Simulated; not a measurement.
# H₂BrO (doublet): inputs that go wrong at distance Br1–H2 along a hydrogen transfer = 1.421 Å

2 inputs are run for H₂BrO (doublet) as typed; the log has to tell whether the result can be used and what must change.

The runs use an electronic-structure code, Gaussian basis; the settings change from run to run.

9 further runs of the same task are left out: 2 for a mislabelled method, 2 for a known fault of the program, 3 that didn't finish, 2 set aside as unsound or not needed.

## (1) The geometry

The geometry derives from fragments relaxed apart (PBE0/def2-TZVP) and kept rigid, so it is no stationary point. A hydrogen atom is moved between rigid fragments. No spin-orbit coupling is included. 

4 atoms, charge 0, spin multiplicity 2.

Atoms are counted from 1 here; the program's logs count them from 0.

Bond lengths: Br1–H2 1.421 Å, O3–H4 0.973 Å.

## (2) Input 1

Contents of in.yaml:

```yaml
crystal:
  periodic: [false, false, false]
  atoms:
    - {symbol: Br, position_ang: [-1.807615, 0.234988, 0.000000]}
    - {symbol: H, position_ang: [-0.387015, 0.234988, 0.000000]}
    - {symbol: O, position_ang: [0.971385, 0.234988, 0.000000]}
    - {symbol: H, position_ang: [1.223244, -0.704963, 0.000000]}
basis:
  gaussian: {orbitals: cc-pVDZ}
magnetization: {spin_polarized: false, initial_magnetization: 1}
correlation: {method: mp2, frozen_orbitals: {Br: 9}}
```

On the command line:

```sh
$ dft run in.yaml --threads 1 --pin off --events-out ev --progress --plain --max-ram 2393MiB
```

The log of the run:

```text
Functional definition: HF
  name "HF"
  cite "Fock, Z. Phys. 61, 126 (1930) doi:10.1007/BF01340294"
  parent pbe
  exchange = exact_x
  correlation = 0
Error: "frozen_orbitals" has no count for H
```

Wall time 0.06 s (1 thread of AMD EPYC 7R43, shared host).

**Diagnosis.** The run was refused. The frozen-orbital counts are incomplete or too large. Cure: leave frozen_orbitals out, or give each element a count that its core has.

## (3) Input 2

Contents of in.yaml:

```yaml
crystal:
  periodic: [false, false, false]
  atoms:
    - {symbol: Br, position_ang: [-1.807615, 0.234988, 0.000000]}
    - {symbol: H, position_ang: [-0.387015, 0.234988, 0.000000]}
    - {symbol: O, position_ang: [0.971385, 0.234988, 0.000000]}
    - {symbol: H, position_ang: [1.223244, -0.704963, 0.000000]}
basis:
  gaussian: {orbitals: cc-pVDZ}
magnetization: {spin_polarized: false, initial_magnetization: 1}
correlation: {method: fic_mrcisd_q, electrons: outside_noble_gas, active_space: {window: {electrons: 21, orbitals: 14}}}
accuracy: high
```

Launched as before.

The log of the run:

```text
Functional definition: HF
  name "HF"
  cite "Fock, Z. Phys. 61, 126 (1930) doi:10.1007/BF01340294"
  parent pbe
  exchange = exact_x
  correlation = 0
964 factors; integrals over basis functions are off by at most 4.9e-9 eV
mean field evaluation 1: about -72058.8962 eV, gradient 4.1e1 eV
mean field evaluation 2: about -72058.9147 eV, gradient 4.1e1 eV
mean field evaluation 4: about -72061.6763 eV, gradient 1.7e1 eV
mean field evaluation 8: about -72062.3351 eV, gradient 9.1e-1 eV
mean field evaluation 16: about -72062.3382 eV, gradient 1.2e-2 eV
mean field evaluation 32: about -72064.8560 eV, gradient 2.8e-1 eV
mean field evaluation 64: about -72060.5475 eV, gradient 1.7e1 eV
mean field evaluation 96: about -72064.9166 eV, gradient 4.6e-2 eV
mean field evaluation 128: about -72059.3297 eV, gradient 1.7e1 eV
mean field evaluation 160: about -72062.3382 eV, gradient 1.1e-2 eV
mean field evaluation 192: about -72064.8206 eV, gradient 2.1e-1 eV
mean field -72064.91835747 eV, -2648.3369022808 hartree, gradient 1.4e-8 eV, S^2 0.750000; 10 other end points of the search recorded, 0 dependent functions left out
reference -72064.91835747 eV, -2648.3369022808 hartree; 23, 22 occupied and 28, 29 virtual orbitals, 964 factors
Error: with the contracted functions of a state the run needs 3.07 GiB of memory, and 2.33 GiB are given
refused for memory
```

Run time: 6.5 s. Hardware: 1 thread of AMD EPYC 7R43, shared host.

Diagnosis: The program refused it for memory. The method needs more than --max-ram allows. Cure: a smaller space or basis, or more memory.

## (4) Summary

```csv
input,level,ended,cause,time
1,MP2 on ROHF/cc-pVDZ,refused,the frozen-orbital counts are incomplete or too large,0.06 s
2,"MRCISD+Q(21,14)/cc-pVDZ",out of memory,the method needs more than --max-ram allows,6.5 s
```

1 refused, 1 out of memory.
